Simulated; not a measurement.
# RbLaS2: stress in a strained cell

RbLaS2 is deformed so: zz strain of -2 %. What stress and forces result, by LAPW, PAW and all-electron datasets made for the crystal?

Program: an electronic-structure code. Level of theory: DFT LDA, scalar-relativistic. These are calculated values, not measurements.

**1. The system as given**

Symmetry: R-3m, No. 166, trigonal system. Conventional cell: a = 4.296 Å, b = 4.296 Å, c = 22.930 Å, α = 90.00°, β = 90.00°, γ = 120.00°. Around Rb (site symmetry -3m) lie 6 S at 3.37 Å. La (site symmetry -3m) has 6 S at 2.92 Å in its first shell of neighbours. S (site symmetry 3m) has 3 La at 2.92 Å and 3 Rb at 3.37 Å in its first shell of neighbours.

Structure file:

```
CELL_PARAMETERS angstrom
2.14800 1.24015 7.64333
-2.14800 1.24015 7.64333
0.00000 -2.48030 7.64333
ATOMIC_POSITIONS crystal
Rb 0.00000 0.00000 0.00000
La 0.50000 0.50000 0.50000
S 0.23370 0.23370 0.23370
S 0.76630 0.76630 0.76630
```

Atoms are numbered in the order of the input: Rb1, La2, S3, S4.

**2. The deformed structure**

Space group R-3m before, R-3m after.

**3. Full-potential LAPW**

The input, input.yaml:

```yaml
crystal:
  lattice:
    - [2.1480010534, 1.2401489864, 7.4904634]
    - [-2.1480010534, 1.2401489864, 7.4904634]
    - [0.0, -2.4802979728, 7.4904634]
  atoms:
    - { symbol: Rb, position: [0.0, 0.0, 0.0] }
    - { symbol: La, position: [0.5, 0.5, 0.5] }
    - { symbol: S, position: [0.2337, 0.2337, 0.2337] }
    - { symbol: S, position: [0.7663, 0.7663, 0.7663] }
kpoints:
  mp_grid: { grid: [7, 7, 7] }
  band_path:
    path:
      - [0.0, 0.0, 0.0]
      - [0.5, 0.5, 0.5]
      - [0.815059103, 0.184940897, 0.5]
      - [0.5, -0.184940897, 0.184940897]
      - [0.5, 0.0, 0.0]
      - [0.0, 0.0, 0.0]
      - [0.3424704485, -0.3424704485, 0.0]
      - [0.6575295515, 0.0, 0.3424704485]
      - [0.5, 0.0, 0.5]
    npoints: 5
scf:
  occupations: { method: fermi_dirac, width: 0.01 }
hamiltonian:
  xc: lda
  pseudopotentials: { kind: all_electron, lapw: { basis_error: 0.0005 } }
output:
  forces: true
  stress: true
  eigenvalues: true
```

Launch:

```sh
$ dft run input.yaml --threads 1 --pin off --max-ram 4096MiB --backend cpu --events-out ev --progress --plain --runs-dir out
```

What it wrote:

```text
LAPW: plane waves up to 6.935 Å⁻¹, error target 5.0e-4 eV per atom; small_component_spin mean_spin; S in spheres of 1.347 Å, 14 of its electrons in bands, Dirac shells []; Rb in spheres of 1.555 Å, 27 of its electrons in bands, Dirac shells []; La in spheres of 1.555 Å, 29 of its electrons in bands, Dirac shells []
Engine: dft
Pseudopotentials: kind: all_electron
Pseudopotential: Rb, LAPW, valence charge 27, Koelling and Harmon's equation, gaussian nucleus
Pseudopotential: La, LAPW, valence charge 29, Koelling and Harmon's equation, gaussian nucleus
Pseudopotential: S, LAPW, valence charge 14, Koelling and Harmon's equation, gaussian nucleus
Functional definition: SPW92
  exchange = slater_x
  correlation = pw_c
Crystal: 4 atoms, lattice volume = 119.720 Å³
Basis set: ecut = 183.22808996438866 eV, 671 PW (Γ), FFT grids on a1−a3, a2−a3, a3, exchange–correlation at level 2
Bands: 51, of which v1, the nominal top of the filled ones, is band 42 counted from 1 (41 counted from 0)
Symmetry: 12 space group operations
Space group: R-3m (ITA 166), of the structure as read, at distance tolerance 4.9e-5 Å
k-points: 44 of 343
Non-local potential: Rb, projectors of the file, none
Non-local potential: La, projectors of the file, none
Non-local potential: S, projectors of the file, none
Initial density: superposition of atomic densities (chi_scale 0.1, normalization cell, long waves kept (reshape's long-wave potential 0.21 eV rms))
Initial wavefunctions: plane waves of lowest kinetic energy (no species holds an atomic orbital)
Functional: x = slater, c = lda
iter 1 solved again at ethr=3.46e-3 eV; its pass at ethr=1.00e-1 eV (dr2=2.91e0 eV) is discarded
SCF iter   1: F=—  HF=-333629.833521 eV  |F-HF|=—  |Δ(HF+E_count)|=         —  Δρ=3.05e-2  dr2=2.91e0  ethr=3.46e-3  ⟨swp⟩=2.0  Hψ=14348  notcnv=0
preconditioner: auto → Resta (q_TF=auto, 2.572 Å⁻¹)  ε∞=3.8  [insulator: Δε(μ)=3.399 eV  Ē_g=10.793 eV  σ=0.010 eV  W_gap=1.00  n_scr=30 (ndim 8)  ℏωp=18.0 eV  f_vac=0.077  D(μ)=0.00/eV (n_scr^D=0)  ε∞_Penn≈3.8]
SCF iter   2: F=—  HF=-333628.855908 eV  |F-HF|=—  |Δ(HF+E_count)|=   9.78e-1  Δρ=1.27e-2  dr2=6.34e-1  ethr=3.46e-3  ⟨swp⟩=2.1  Hψ=6767  notcnv=0
SCF iter   3: F=—  HF=-333628.744789 eV  |F-HF|=—  |Δ(HF+E_count)|=   1.11e-1  Δρ=8.16e-3  dr2=2.13e-1  ethr=7.55e-4  ⟨swp⟩=2.5  Hψ=7288  notcnv=0
iter 4 solved again at ethr=1.73e-5 eV; its pass at ethr=2.54e-4 eV (dr2=1.45e-2 eV) is discarded
SCF iter   4: F=—  HF=-333628.704200 eV  |F-HF|=—  |Δ(HF+E_count)|=         —  Δρ=2.08e-3  dr2=1.45e-2  ethr=1.73e-5  ⟨swp⟩=2.0  Hψ=11947  notcnv=0
the basis was enlarged: its passes take 384.3 KiB over the memory plan, 1 of 1 planned eigensolver slots
SCF iter   5: F=—  HF=-333628.700268 eV  |F-HF|=—  |Δ(HF+E_count)|=   3.93e-3  Δρ=7.59e-4  dr2=8.96e-4  ethr=1.72e-5  ⟨swp⟩=3.0  Hψ=7414  notcnv=0
SCF iter   6: F=—  HF=-333628.700365 eV  |F-HF|=—  |Δ(HF+E_count)|=   9.70e-5  Δρ=2.52e-4  dr2=1.48e-4  ethr=1.07e-6  ⟨swp⟩=2.4  Hψ=7261  notcnv=0
SCF iter   7: F=—  HF=-333628.700380 eV  |F-HF|=—  |Δ(HF+E_count)|=   1.50e-5  Δρ=8.89e-5  dr2=1.82e-5  ethr=1.76e-7  ⟨swp⟩=2.3  Hψ=6929  notcnv=0
SCF iter   8: F=—  HF=-333628.700391 eV  |F-HF|=—  |Δ(HF+E_count)|=   1.10e-5  Δρ=1.79e-5  dr2=7.22e-7  ethr=2.16e-8  ⟨swp⟩=3.0  Hψ=7084  notcnv=0
SCF iter   9: F=—  HF=-333628.700390 eV  |F-HF|=—  |Δ(HF+E_count)|=   1.20e-6  Δρ=7.12e-6  dr2=1.19e-7  ethr=8.60e-10  ⟨swp⟩=2.9  Hψ=6992  notcnv=0
SCF iter  10: F=-333628.700390 eV  HF=-333628.700390 eV  |F-HF|=1.75e-8  |Δ(HF+E_count)|=   1.27e-8  Δρ=3.72e-6  dr2=2.79e-8  ethr=1.42e-10  ⟨swp⟩=3.0  Hψ=7175  notcnv=0
SCF 1 converged in 10 iterations: F = -333628.700390 eV  dr2 = 2.79e-8
NSCF: frozen V_eff on 41 k-points
SCF converged after 10 iterations
Free energy (F): -333628.700390 eV
Harris-Foulkes:  -333628.700390 eV  (|F-HF|=1.75e-8)
Internal energy: -333628.700390 eV  (E = F + TS)
E sigma→0 (E₀):  -333628.700390 eV
Fermi energy:    8.081282 eV
--- Per-component energies (eV) ---
  E_band       = -7784.216611
  E_kinetic    = 351597.119580
  E_xc         = -9352.500515
  E_electrostatic = -675873.319455  (all electrons and nuclei)
  E_smearing   = -0.000000  (= −TS)
  E_closure    = 0.000000  (closes the sum)
  E_atoms      = -333605.086336  (free atoms, spherical and without spin; not in F)
  Σ components = -333628.700390   (vs F -333628.700390, Δ=0.00e0)
  Basis errors (estimates in eV, not in F): energy 1.9e-4 per atom: plane waves 1.6e-4 (9.5e-5 summed), levels above the bands 4.5e-131, relativity 2.9e-9, radial functions 2.2e-5, core shells 4.3e-10; eigenvalues (radial functions only) 1.4e-6; not estimated: angular momenta, meshes, grids; target (lapw.basis_error) 5.0e-4; muffin-tin radii S 1.347 Å, Rb 1.555 Å, La 1.555 Å
--- Forces (eV/Å), atoms counted from 1 ---
  atom   1  Rb    -0.00000000     0.00000000     0.00000000
  atom   2  La    -0.00000000     0.00000000     0.00000000
  atom   3  S      0.00000000     0.00000000    -0.16665346
  atom   4  S      0.00000000    -0.00000000     0.16665346
  max |Σ_I F_I| component: 4.42e-32 eV/Å
--- Stress (GPa, compression-positive) ---
       -2.234260       0.000000       0.000000
        0.000000      -2.234260       0.000000
        0.000000       0.000000      -1.694015
  P = ⅓ Tr σ = -2.0542 GPa (-20.542 kbar)
--- Band table (eV; the first three rows and the last of 44) ---
  k-point 0: bands = ["-283.2539", "-249.9144", "-210.7735", "-210.7735", "-210.7609", "-195.3559", "-195.3559", "-183.8015", "-183.7755", "-183.7755", "-141.0504", "-141.0504", "-141.0462", "-141.0462", "-141.0462", "-141.0462", "-90.5464", "-90.5464", "-90.5364", "-90.5364", "-90.5342", "-88.1772", "-88.1677", "-88.1677", "-88.1382", "-88.1382", "-24.0418", "-18.4154", "-8.0543", "-7.5843", "-7.5843", "-3.7144", "-3.3541", "-2.4266", "-2.4266", "-1.9642", "4.6437", "5.3993", "5.3993", "6.6876", "6.8414", "6.8414", "10.4285", "10.5041", "10.5041", "10.5238", "10.6388", "10.6388", "10.8417", "10.9304", "11.0848"]
  k-point 1: bands = ["-283.2539", "-249.9144", "-210.7735", "-210.7735", "-210.7609", "-195.3559", "-195.3559", "-183.8015", "-183.7755", "-183.7755", "-141.0504", "-141.0504", "-141.0462", "-141.0462", "-141.0462", "-141.0462", "-90.5464", "-90.5464", "-90.5364", "-90.5364", "-90.5342", "-88.1772", "-88.1677", "-88.1677", "-88.1382", "-88.1382", "-24.0357", "-18.4105", "-8.0116", "-7.7259", "-7.6047", "-3.5854", "-3.3620", "-2.4510", "-2.4444", "-2.0678", "4.8647", "5.4335", "5.4939", "6.3132", "6.7181", "6.7218", "10.1183", "10.5113", "10.5826", "10.6455", "10.6876", "10.7904", "10.8964", "10.8984", "11.0242"]
  k-point 2: bands = ["-283.2539", "-249.9144", "-210.7735", "-210.7735", "-210.7609", "-195.3559", "-195.3559", "-183.8015", "-183.7755", "-183.7755", "-141.0504", "-141.0504", "-141.0462", "-141.0462", "-141.0462", "-141.0462", "-90.5464", "-90.5464", "-90.5364", "-90.5364", "-90.5342", "-88.1772", "-88.1677", "-88.1677", "-88.1382", "-88.1382", "-24.0220", "-18.3993", "-8.0275", "-7.8906", "-7.6497", "-3.5550", "-3.2366", "-2.4839", "-2.4594", "-2.2435", "5.1306", "5.4081", "5.6641", "5.8603", "6.5454", "6.6912", "9.9229", "10.4930", "10.4977", "10.6336", "10.6555", "10.6601", "10.7729", "10.9230", "11.8148"]
  k-point 43: bands = ["-283.2539", "-249.9144", "-210.7735", "-210.7735", "-210.7609", "-195.3559", "-195.3559", "-183.8015", "-183.7755", "-183.7755", "-141.0504", "-141.0504", "-141.0462", "-141.0462", "-141.0462", "-141.0462", "-90.5464", "-90.5464", "-90.5364", "-90.5364", "-90.5342", "-88.1772", "-88.1677", "-88.1677", "-88.1382", "-88.1382", "-24.0357", "-18.4106", "-8.0065", "-7.7269", "-7.6047", "-3.8069", "-3.0666", "-2.4443", "-2.4056", "-2.1930", "5.1312", "5.2341", "5.5255", "6.3638", "6.4889", "6.6610", "9.9564", "10.5216", "10.5367", "10.6559", "10.6784", "10.7393", "10.9028", "10.9384", "11.3029"]
```

Run time: 67 s. Hardware: 1 thread of Arm Neoverse V1, shared host; peak memory 0.53 GiB.

Read from it: pressure -2.05 GPa; gap 2.45 eV, indirect from Γ to F; largest force 0.167 eV/Å.

(Continued in part 2 of 2.)
